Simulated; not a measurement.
# GeO (singlet): RKS PBE0, RPA-PBE over a scan of the distance Ge1–O2, cc-pVTZ

How well do these functionals follow the top wave-function level for GeO (singlet) over a scan of the distance Ge1–O2?

The runs use an electronic-structure code, Gaussian basis; cc-pVTZ, all electrons in the functionals, frozen cores in the correlation of double hybrids and RPA.

The runs, in order: RKS PBE0, RPA-PBE, at 1.315 Å; 1.465 Å; 1.623 Å; 1.783 Å; 1.968 Å; 2.241 Å; 2.584 Å; 2.982 Å; 3.638 Å; 4.352 Å; 5.550 Å (not every functional at every point).

20 further runs of the same task are left out: 1 for a known fault of the program, 14 that didn't finish, 5 set aside as unsound or not needed.

**1. The system**

The geometry derives from a PBE0/def2-TZVP stationary point (not a proven minimum). One bond is set to the value named and the two fragments are kept rigid. No spin-orbit coupling is included. The filled d shell of Ge may be among the frozen orbitals whatever the setting's name suggests; the logs give the count.

2 atoms, charge 0, spin multiplicity 1.

Atoms are counted from 1 here; the program's logs count them from 0.

Bond lengths: Ge1–O2 1.465 Å.

No dispersion term is added.

The geometry shown and the zero of energy belong to the point 1.465 Å. The yardstick, RCCSDT(Q), and other wave-function levels (R restricted, U unrestricted, valence and pair active spaces) come from earlier runs.

**2. RKS PBE0, 1.783 Å**

File in.yaml:

```yaml
crystal:
  periodic: [false, false, false]
  atoms:
    - {symbol: Ge, position_ang: [0.000000, 0.000000, 0.000000]}
    - {symbol: O, position_ang: [0.000000, 0.000000, 1.783000]}
basis:
  gaussian: {orbitals: cc-pVTZ}
hamiltonian: {xc: {name: PBE0}}
```

Run with:

```sh
dft run in.yaml --threads 1 --pin off --events-out ev --progress --plain --max-ram 2393MiB
```

Standard output:

```text
Functional definition: PBE0
  name "PBE0"
  cite "Adamo & Barone, J. Chem. Phys. 110, 6158 (1999) doi:10.1063/1.478522"
  cite "Perdew, Burke & Ernzerhof, Phys. Rev. Lett. 77, 3865 (1996) doi:10.1103/PhysRevLett.77.3865"
  parent pbe
  parameter a = 0.25
  parameter kappa = 0.804
  parameter beta = 0.06672455060314922
  exchange = (1 - a)*pbe_x(kappa = kappa, mu = beta*pi^2/3) + a*exact_x
  correlation = pbe_c(beta = beta)
581 factors; their error is unknown
mean field evaluation 1: about -58545.8423 eV, gradient 7.3e1 eV
mean field evaluation 2: about -58391.5733 eV, gradient 1.9e2 eV
mean field evaluation 4: about -58556.7659 eV, gradient 5.2e0 eV
mean field evaluation 8: about -58556.8459 eV, gradient 1.7e-1 eV
mean field evaluation 16: about -58557.0587 eV, gradient 2.2e-5 eV
mean field -58557.05868729 eV, -2151.9322153579 hartree, gradient 2.5e-5 eV, S^2 0.000000; 0 other end points of the search recorded, 0 dependent functions left out
reference -58557.05870655 eV, -2151.9322160656 hartree; 20, 20 occupied and 53, 53 virtual orbitals, 581 factors
Total energy: -58557.05870655 eV, -2151.9322160656 hartree
```

It took 0.51 s on 1 thread of Intel Xeon 6975P-C, shared host.

**3. RKS PBE0, 1.968 Å**

File in.yaml:

```yaml
crystal:
  periodic: [false, false, false]
  atoms:
    - {symbol: Ge, position_ang: [0.000000, 0.000000, 0.000000]}
    - {symbol: O, position_ang: [0.000000, 0.000000, 1.968000]}
basis:
  gaussian: {orbitals: cc-pVTZ}
hamiltonian: {xc: {name: PBE0}}
```

The command is unchanged.

Standard output:

```text
Functional definition: PBE0
  name "PBE0"
  cite "Adamo & Barone, J. Chem. Phys. 110, 6158 (1999) doi:10.1063/1.478522"
  cite "Perdew, Burke & Ernzerhof, Phys. Rev. Lett. 77, 3865 (1996) doi:10.1103/PhysRevLett.77.3865"
  parent pbe
  parameter a = 0.25
  parameter kappa = 0.804
  parameter beta = 0.06672455060314922
  exchange = (1 - a)*pbe_x(kappa = kappa, mu = beta*pi^2/3) + a*exact_x
  correlation = pbe_c(beta = beta)
581 factors; their error is unknown
mean field evaluation 1: about -58542.2290 eV, gradient 7.7e1 eV
mean field evaluation 2: about -58365.4189 eV, gradient 1.8e2 eV
mean field evaluation 4: about -58555.0574 eV, gradient 1.5e1 eV
mean field evaluation 8: about -58555.6090 eV, gradient 3.6e-1 eV
mean field evaluation 16: about -58555.8224 eV, gradient 2.1e-5 eV
mean field -58555.82235169 eV, -2151.8867808627 hartree, gradient 2.1e-5 eV, S^2 0.000000; 0 other end points of the search recorded, 0 dependent functions left out
reference -58555.82237022 eV, -2151.8867815438 hartree; 20, 20 occupied and 53, 53 virtual orbitals, 581 factors
Total energy: -58555.82237022 eV, -2151.8867815438 hartree
```

Wall time 0.51 s (1 thread of Intel Xeon 6975P-C, shared host).

**4. RKS PBE0, 2.241 Å**

File in.yaml:

```yaml
crystal:
  periodic: [false, false, false]
  atoms:
    - {symbol: Ge, position_ang: [0.000000, 0.000000, 0.000000]}
    - {symbol: O, position_ang: [0.000000, 0.000000, 2.241000]}
basis:
  gaussian: {orbitals: cc-pVTZ}
hamiltonian: {xc: {name: PBE0}}
```

Launched as before.

Standard output:

```text
Functional definition: PBE0
  name "PBE0"
  cite "Adamo & Barone, J. Chem. Phys. 110, 6158 (1999) doi:10.1063/1.478522"
  cite "Perdew, Burke & Ernzerhof, Phys. Rev. Lett. 77, 3865 (1996) doi:10.1103/PhysRevLett.77.3865"
  parent pbe
  parameter a = 0.25
  parameter kappa = 0.804
  parameter beta = 0.06672455060314922
  exchange = (1 - a)*pbe_x(kappa = kappa, mu = beta*pi^2/3) + a*exact_x
  correlation = pbe_c(beta = beta)
581 factors; their error is unknown
mean field evaluation 1: about -58536.1342 eV, gradient 8.3e1 eV
mean field evaluation 2: about -58340.8791 eV, gradient 1.8e2 eV
mean field evaluation 4: about -58538.0606 eV, gradient 8.6e1 eV
mean field evaluation 8: about -58548.3657 eV, gradient 5.0e1 eV
mean field evaluation 16: about -58553.7804 eV, gradient 7.9e-6 eV
mean field -58553.78040953 eV, -2151.8117408723 hartree, gradient 7.9e-6 eV, S^2 0.000000; 0 other end points of the search recorded, 0 dependent functions left out
reference -58553.78042740 eV, -2151.8117415290 hartree; 20, 20 occupied and 53, 53 virtual orbitals, 581 factors
Total energy: -58553.78042740 eV, -2151.8117415290 hartree
```

Run time: 0.72 s. Hardware: 1 thread of Intel Xeon 6975P-C, shared host.

**5. RKS PBE0, 2.584 Å**

File in.yaml:

```yaml
crystal:
  periodic: [false, false, false]
  atoms:
    - {symbol: Ge, position_ang: [0.000000, 0.000000, 0.000000]}
    - {symbol: O, position_ang: [0.000000, 0.000000, 2.584000]}
basis:
  gaussian: {orbitals: cc-pVTZ}
hamiltonian: {xc: {name: PBE0}}
```

Launched as before.

Standard output:

```text
Functional definition: PBE0
  name "PBE0"
  cite "Adamo & Barone, J. Chem. Phys. 110, 6158 (1999) doi:10.1063/1.478522"
  cite "Perdew, Burke & Ernzerhof, Phys. Rev. Lett. 77, 3865 (1996) doi:10.1103/PhysRevLett.77.3865"
  parent pbe
  parameter a = 0.25
  parameter kappa = 0.804
  parameter beta = 0.06672455060314922
  exchange = (1 - a)*pbe_x(kappa = kappa, mu = beta*pi^2/3) + a*exact_x
  correlation = pbe_c(beta = beta)
581 factors; their error is unknown
mean field evaluation 1: about -58529.2242 eV, gradient 8.7e1 eV
mean field evaluation 2: about -58309.1348 eV, gradient 2.1e2 eV
mean field evaluation 4: about -58550.9587 eV, gradient 1.5e1 eV
mean field evaluation 8: about -58550.9591 eV, gradient 1.5e1 eV
mean field evaluation 16: about -58551.5691 eV, gradient 2.2e-5 eV
mean field -58551.56910205 eV, -2151.7304768212 hartree, gradient 2.2e-5 eV, S^2 0.000000; 1 other end points of the search recorded, 0 dependent functions left out
reference -58551.56912039 eV, -2151.7304774955 hartree; 20, 20 occupied and 53, 53 virtual orbitals, 581 factors
Total energy: -58551.56912039 eV, -2151.7304774955 hartree
```

Run time: 0.72 s. Hardware: 1 thread of Intel Xeon 6975P-C, shared host.

**6. RKS PBE0, 2.982 Å**

File in.yaml:

```yaml
crystal:
  periodic: [false, false, false]
  atoms:
    - {symbol: Ge, position_ang: [0.000000, 0.000000, 0.000000]}
    - {symbol: O, position_ang: [0.000000, 0.000000, 2.982000]}
basis:
  gaussian: {orbitals: cc-pVTZ}
hamiltonian: {xc: {name: PBE0}}
```

The command is unchanged.

Standard output:

```text
Functional definition: PBE0
  name "PBE0"
  cite "Adamo & Barone, J. Chem. Phys. 110, 6158 (1999) doi:10.1063/1.478522"
  cite "Perdew, Burke & Ernzerhof, Phys. Rev. Lett. 77, 3865 (1996) doi:10.1103/PhysRevLett.77.3865"
  parent pbe
  parameter a = 0.25
  parameter kappa = 0.804
  parameter beta = 0.06672455060314922
  exchange = (1 - a)*pbe_x(kappa = kappa, mu = beta*pi^2/3) + a*exact_x
  correlation = pbe_c(beta = beta)
581 factors; their error is unknown
mean field evaluation 1: about -58523.4015 eV, gradient 9.0e1 eV
mean field evaluation 2: about -58109.9946 eV, gradient 1.5e2 eV
mean field evaluation 4: about -58528.3716 eV, gradient 7.7e1 eV
mean field evaluation 8: about -58531.9307 eV, gradient 8.0e1 eV
mean field evaluation 16: about -58549.7002 eV, gradient 8.1e-5 eV
mean field evaluation 32: about -58549.6483 eV, gradient 1.4e0 eV
mean field -58549.70021651 eV, -2151.6617965446 hartree, gradient 4.8e-6 eV, S^2 0.000000; 2 other end points of the search recorded, 0 dependent functions left out
reference -58549.70023499 eV, -2151.6617972238 hartree; 20, 20 occupied and 53, 53 virtual orbitals, 581 factors
Total energy: -58549.70023499 eV, -2151.6617972238 hartree
```

Wall time 1.6 s (1 thread of Intel Xeon 6975P-C, shared host).

**7. RKS PBE0, 3.638 Å**

File in.yaml:

```yaml
crystal:
  periodic: [false, false, false]
  atoms:
    - {symbol: Ge, position_ang: [0.000000, 0.000000, 0.000000]}
    - {symbol: O, position_ang: [0.000000, 0.000000, 3.638000]}
basis:
  gaussian: {orbitals: cc-pVTZ}
hamiltonian: {xc: {name: PBE0}}
```

Same command.

Standard output (excerpt; [...] marks lines left out):

```text
Functional definition: PBE0
  name "PBE0"
  cite "Adamo & Barone, J. Chem. Phys. 110, 6158 (1999) doi:10.1063/1.478522"
  cite "Perdew, Burke & Ernzerhof, Phys. Rev. Lett. 77, 3865 (1996) doi:10.1103/PhysRevLett.77.3865"
  parent pbe
[...]
581 factors; their error is unknown
[...]
mean field -58548.10068492 eV, -2151.6030148427 hartree, gradient 3.1e-6 eV, S^2 0.000000; 5 other end points of the search recorded, 0 dependent functions left out
reference -58548.10070471 eV, -2151.6030155700 hartree; 20, 20 occupied and 53, 53 virtual orbitals, 581 factors
Total energy: -58548.10070471 eV, -2151.6030155700 hartree
```

Wall time 2.5 s (1 thread of Intel Xeon 6975P-C, shared host).

**8. RKS PBE0, 4.352 Å**

File in.yaml:

```yaml
crystal:
  periodic: [false, false, false]
  atoms:
    - {symbol: Ge, position_ang: [0.000000, 0.000000, 0.000000]}
    - {symbol: O, position_ang: [0.000000, 0.000000, 4.352000]}
basis:
  gaussian: {orbitals: cc-pVTZ}
hamiltonian: {xc: {name: PBE0}}
```

Same command.

Standard output:

```text
Functional definition: PBE0
  name "PBE0"
  cite "Adamo & Barone, J. Chem. Phys. 110, 6158 (1999) doi:10.1063/1.478522"
  cite "Perdew, Burke & Ernzerhof, Phys. Rev. Lett. 77, 3865 (1996) doi:10.1103/PhysRevLett.77.3865"
  parent pbe
  parameter a = 0.25
  parameter kappa = 0.804
  parameter beta = 0.06672455060314922
  exchange = (1 - a)*pbe_x(kappa = kappa, mu = beta*pi^2/3) + a*exact_x
  correlation = pbe_c(beta = beta)
581 factors; their error is unknown
mean field evaluation 1: about -58514.6562 eV, gradient 9.1e1 eV
mean field evaluation 2: about -58066.9961 eV, gradient 1.3e2 eV
mean field evaluation 4: about -58346.1050 eV, gradient 1.1e2 eV
mean field evaluation 8: about -58547.2574 eV, gradient 3.2e0 eV
mean field evaluation 16: about -58547.5728 eV, gradient 1.9e-5 eV
mean field evaluation 32: about -58547.1392 eV, gradient 6.3e0 eV
mean field -58547.57282208 eV, -2151.5836162411 hartree, gradient 5.5e-6 eV, S^2 0.000000; 5 other end points of the search recorded, 0 dependent functions left out
reference -58547.57284230 eV, -2151.5836169842 hartree; 20, 20 occupied and 53, 53 virtual orbitals, 581 factors
Total energy: -58547.57284230 eV, -2151.5836169842 hartree
```

Wall time 2.5 s (1 thread of Intel Xeon 6975P-C, shared host).

**9. RKS PBE0, 5.550 Å**

File in.yaml:

```yaml
crystal:
  periodic: [false, false, false]
  atoms:
    - {symbol: Ge, position_ang: [0.000000, 0.000000, 0.000000]}
    - {symbol: O, position_ang: [0.000000, 0.000000, 5.550000]}
basis:
  gaussian: {orbitals: cc-pVTZ}
hamiltonian: {xc: {name: PBE0}}
```

Same command.

Standard output (excerpt; [...] marks lines left out):

```text
Functional definition: PBE0
  name "PBE0"
  cite "Adamo & Barone, J. Chem. Phys. 110, 6158 (1999) doi:10.1063/1.478522"
  cite "Perdew, Burke & Ernzerhof, Phys. Rev. Lett. 77, 3865 (1996) doi:10.1103/PhysRevLett.77.3865"
  parent pbe
[...]
581 factors; their error is unknown
[...]
mean field -58547.27355716 eV, -2151.5726184584 hartree, gradient 8.2e-6 eV, S^2 0.000000; 11 other end points of the search recorded, 0 dependent functions left out
reference -58547.27357765 eV, -2151.5726192114 hartree; 20, 20 occupied and 53, 53 virtual orbitals, 581 factors
Total energy: -58547.27357765 eV, -2151.5726192114 hartree
```

Run time: 11 s. Hardware: 1 thread of Intel Xeon 6975P-C, shared host.

**10. RPA-PBE, 1.315 Å**

File in.yaml:

```yaml
crystal:
  periodic: [false, false, false]
  atoms:
    - {symbol: Ge, position_ang: [0.000000, 0.000000, 0.000000]}
    - {symbol: O, position_ang: [0.000000, 0.000000, 1.315000]}
basis:
  gaussian: {orbitals: cc-pVTZ}
hamiltonian: {xc: {name: PBE}}
correlation: {method: rpa, electrons: outside_noble_gas}
```

Launched as before.

Standard output (excerpt; [...] marks lines left out):

```text
Functional definition: PBE
  name "PBE"
  cite "Perdew, Burke & Ernzerhof, Phys. Rev. Lett. 77, 3865 (1996) doi:10.1103/PhysRevLett.77.3865"
  parent pbe
[...]
473 factors; integrals over basis functions are off by at most 1.0e-3 eV
[...]
mean field -58551.82391143 eV, -2151.7398408934 hartree, gradient 7.2e-6 eV, S^2 0.000000; 0 other end points of the search recorded, 0 dependent functions left out
15 core orbitals not correlated: weight in the atoms' cores, before any rotation towards them, 0.828 or more for the frozen orbitals, at most 0.159 for the correlated occupied ones
reference -58507.32112686 eV, -2150.1043937256 hartree; 5, 5 occupied and 53, 53 virtual orbitals, 473 factors
Total energy: -58520.46261884 eV, -2150.5873346481 hartree
```

It took 0.84 s on 1 thread of Intel Xeon 6975P-C, shared host.

**11. RPA-PBE, 1.465 Å**

in.yaml, as its differences from that of step 10:

```diff
@@ -4,3 +4,3 @@
     - {symbol: Ge, position_ang: [0.000000, 0.000000, 0.000000]}
-    - {symbol: O, position_ang: [0.000000, 0.000000, 1.315000]}
+    - {symbol: O, position_ang: [0.000000, 0.000000, 1.465000]}
 basis:
```

The command is unchanged.

Standard output (excerpt; [...] marks lines left out):

```text
Functional definition: PBE
  name "PBE"
  cite "Perdew, Burke & Ernzerhof, Phys. Rev. Lett. 77, 3865 (1996) doi:10.1103/PhysRevLett.77.3865"
  parent pbe
[...]
471 factors; integrals over basis functions are off by at most 1.1e-3 eV
[...]
mean field -58555.56983475 eV, -2151.8775010362 hartree, gradient 9.4e-6 eV, S^2 0.000000; 0 other end points of the search recorded, 0 dependent functions left out
15 core orbitals not correlated: weight in the atoms' cores, before any rotation towards them, 0.914 or more for the frozen orbitals, at most 0.080 for the correlated occupied ones
reference -58510.75150709 eV, -2150.2304578738 hartree; 5, 5 occupied and 53, 53 virtual orbitals, 471 factors
Total energy: -58524.39924063 eV, -2150.7320028305 hartree
```

Run time: 0.84 s. Hardware: 1 thread of Intel Xeon 6975P-C, shared host.

**12. RPA-PBE, 1.623 Å**

in.yaml, as its differences from that of step 11:

```diff
@@ -4,3 +4,3 @@
     - {symbol: Ge, position_ang: [0.000000, 0.000000, 0.000000]}
-    - {symbol: O, position_ang: [0.000000, 0.000000, 1.465000]}
+    - {symbol: O, position_ang: [0.000000, 0.000000, 1.622593]}
 basis:
```

Launched as before.

Standard output (excerpt; [...] marks lines left out):

```text
Functional definition: PBE
  name "PBE"
  cite "Perdew, Burke & Ernzerhof, Phys. Rev. Lett. 77, 3865 (1996) doi:10.1103/PhysRevLett.77.3865"
  parent pbe
[...]
466 factors; integrals over basis functions are off by at most 1.4e-3 eV
[...]
mean field -58556.58248338 eV, -2151.9147151871 hartree, gradient 9.5e-6 eV, S^2 0.000000; 0 other end points of the search recorded, 0 dependent functions left out
15 core orbitals not correlated: weight in the atoms' cores, before any rotation towards them, 0.970 or more for the frozen orbitals, at most 0.027 for the correlated occupied ones
reference -58511.26286688 eV, -2150.2492499995 hartree; 5, 5 occupied and 53, 53 virtual orbitals, 466 factors
Total energy: -58525.50825020 eV, -2150.7727581805 hartree
```

Run time: 0.87 s. Hardware: 1 thread of Intel Xeon 6975P-C, shared host.

From 1.465 Å: -25.6 kcal/mol.

**13. RPA-PBE, 1.783 Å**

File in.yaml:

```yaml
crystal:
  periodic: [false, false, false]
  atoms:
    - {symbol: Ge, position_ang: [0.000000, 0.000000, 0.000000]}
    - {symbol: O, position_ang: [0.000000, 0.000000, 1.783000]}
basis:
  gaussian: {orbitals: cc-pVTZ}
magnetization: {spin_polarized: true, initial_magnetization: 0}
hamiltonian: {xc: {name: PBE}}
correlation: {method: rpa, electrons: outside_noble_gas}
```

Same command.

Standard output (excerpt; [...] marks lines left out):

```text
Functional definition: PBE
  name "PBE"
  cite "Perdew, Burke & Ernzerhof, Phys. Rev. Lett. 77, 3865 (1996) doi:10.1103/PhysRevLett.77.3865"
  parent pbe
[...]
466 factors; integrals over basis functions are off by at most 1.2e-3 eV
[...]
mean field -58556.25711270 eV, -2151.9027580353 hartree, gradient 1.6e-6 eV, S^2 0.000000; 0 other end points of the search recorded, 0 dependent functions left out
15 core orbitals not correlated: weight in the atoms' cores, before any rotation towards them, 0.991 or more for the frozen orbitals, at most 0.008 for the correlated occupied ones
reference -58510.33846417 eV, -2150.2152788262 hartree; 5, 5 occupied and 53, 53 virtual orbitals, 466 factors
Total energy: -58525.22642753 eV, -2150.7624013886 hartree
```

Run time: 1.2 s. Hardware: 1 thread of Intel Xeon 6975P-C, shared host.

From the report: ⟨S²⟩ of the determinant 0.000 (pure singlet: 0.00).

From 1.465 Å: -19.1 kcal/mol.

**14. RPA-PBE, 1.968 Å**

in.yaml, as its differences from that of step 13:

```diff
@@ -4,3 +4,3 @@
     - {symbol: Ge, position_ang: [0.000000, 0.000000, 0.000000]}
-    - {symbol: O, position_ang: [0.000000, 0.000000, 1.783000]}
+    - {symbol: O, position_ang: [0.000000, 0.000000, 1.968000]}
 basis:
```

Same command.

Standard output (excerpt; [...] marks lines left out):

```text
Functional definition: PBE
  name "PBE"
  cite "Perdew, Burke & Ernzerhof, Phys. Rev. Lett. 77, 3865 (1996) doi:10.1103/PhysRevLett.77.3865"
  parent pbe
[...]
468 factors; integrals over basis functions are off by at most 1.4e-3 eV
[...]
mean field -58555.24101867 eV, -2151.8654172682 hartree, gradient 1.5e-6 eV, S^2 0.000000; 2 other end points of the search recorded, 0 dependent functions left out
15 core orbitals not correlated: weight in the atoms' cores, before any rotation towards them, 0.997 or more for the frozen orbitals, at most 0.002 for the correlated occupied ones
reference -58508.59676145 eV, -2150.1512724321 hartree; 5, 5 occupied and 53, 53 virtual orbitals, 468 factors
Total energy: -58524.27290714 eV, -2150.7273601605 hartree
```

Run time: 1.6 s. Hardware: 1 thread of Intel Xeon 6975P-C, shared host.

From the report: ⟨S²⟩ of the determinant 0.000 (pure singlet: 0.00).

From 1.465 Å: +2.9 kcal/mol.

**15. RPA-PBE, 2.241 Å**

in.yaml, as its differences from that of step 14:

```diff
@@ -4,3 +4,3 @@
     - {symbol: Ge, position_ang: [0.000000, 0.000000, 0.000000]}
-    - {symbol: O, position_ang: [0.000000, 0.000000, 1.968000]}
+    - {symbol: O, position_ang: [0.000000, 0.000000, 2.241000]}
 basis:
```

Same command.

Standard output (excerpt; [...] marks lines left out):

```text
Functional definition: PBE
  name "PBE"
  cite "Perdew, Burke & Ernzerhof, Phys. Rev. Lett. 77, 3865 (1996) doi:10.1103/PhysRevLett.77.3865"
  parent pbe
[...]
468 factors; integrals over basis functions are off by at most 1.1e-3 eV
[...]
mean field -58553.52033951 eV, -2151.8021834754 hartree, gradient 1.7e-6 eV, S^2 0.236587; 9 other end points of the search recorded, 0 dependent functions left out
15 core orbitals not correlated: weight in the atoms' cores, before any rotation towards them, 0.999 or more for the frozen orbitals, at most 0.000 for the correlated occupied ones
reference -58506.34446612 eV, -2150.0685021053 hartree; 5, 5 occupied and 53, 53 virtual orbitals, 468 factors
Total energy: -58522.67028555 eV, -2150.6684649032 hartree
```

Run time: 4.6 s. Hardware: 1 thread of Intel Xeon 6975P-C, shared host.

From the report: ⟨S²⟩ of the determinant 0.237 (pure singlet: 0.00).

From 1.465 Å: +39.9 kcal/mol.

**16. RPA-PBE, 2.584 Å**

in.yaml, as its differences from that of step 15:

```diff
@@ -4,3 +4,3 @@
     - {symbol: Ge, position_ang: [0.000000, 0.000000, 0.000000]}
-    - {symbol: O, position_ang: [0.000000, 0.000000, 2.241000]}
+    - {symbol: O, position_ang: [0.000000, 0.000000, 2.584000]}
 basis:
```

Launched as before.

Standard output (excerpt; [...] marks lines left out):

```text
Functional definition: PBE
  name "PBE"
  cite "Perdew, Burke & Ernzerhof, Phys. Rev. Lett. 77, 3865 (1996) doi:10.1103/PhysRevLett.77.3865"
  parent pbe
[...]
467 factors; integrals over basis functions are off by at most 9.9e-4 eV
[...]
mean field -58551.92022307 eV, -2151.7433802807 hartree, gradient 1.1e-6 eV, S^2 0.893995; 15 other end points of the search recorded, 0 dependent functions left out
15 core orbitals not correlated: weight in the atoms' cores, before any rotation towards them, 1.000 or more for the frozen orbitals, at most 0.000 for the correlated occupied ones
reference -58505.23215920 eV, -2150.0276255801 hartree; 5, 5 occupied and 53, 53 virtual orbitals, 467 factors
Total energy: -58521.21453890 eV, -2150.6149672008 hartree
```

It took 8 s on 1 thread of Intel Xeon 6975P-C, shared host.

From the report: ⟨S²⟩ of the determinant 0.894 (pure singlet: 0.00). The determinant is far from a pure spin state, so its energy mixes those of several spin states (harmless only where they are near-degenerate, as at dissociation).

From 1.465 Å: +73.4 kcal/mol.

(Part 1 of 2 ends here.)
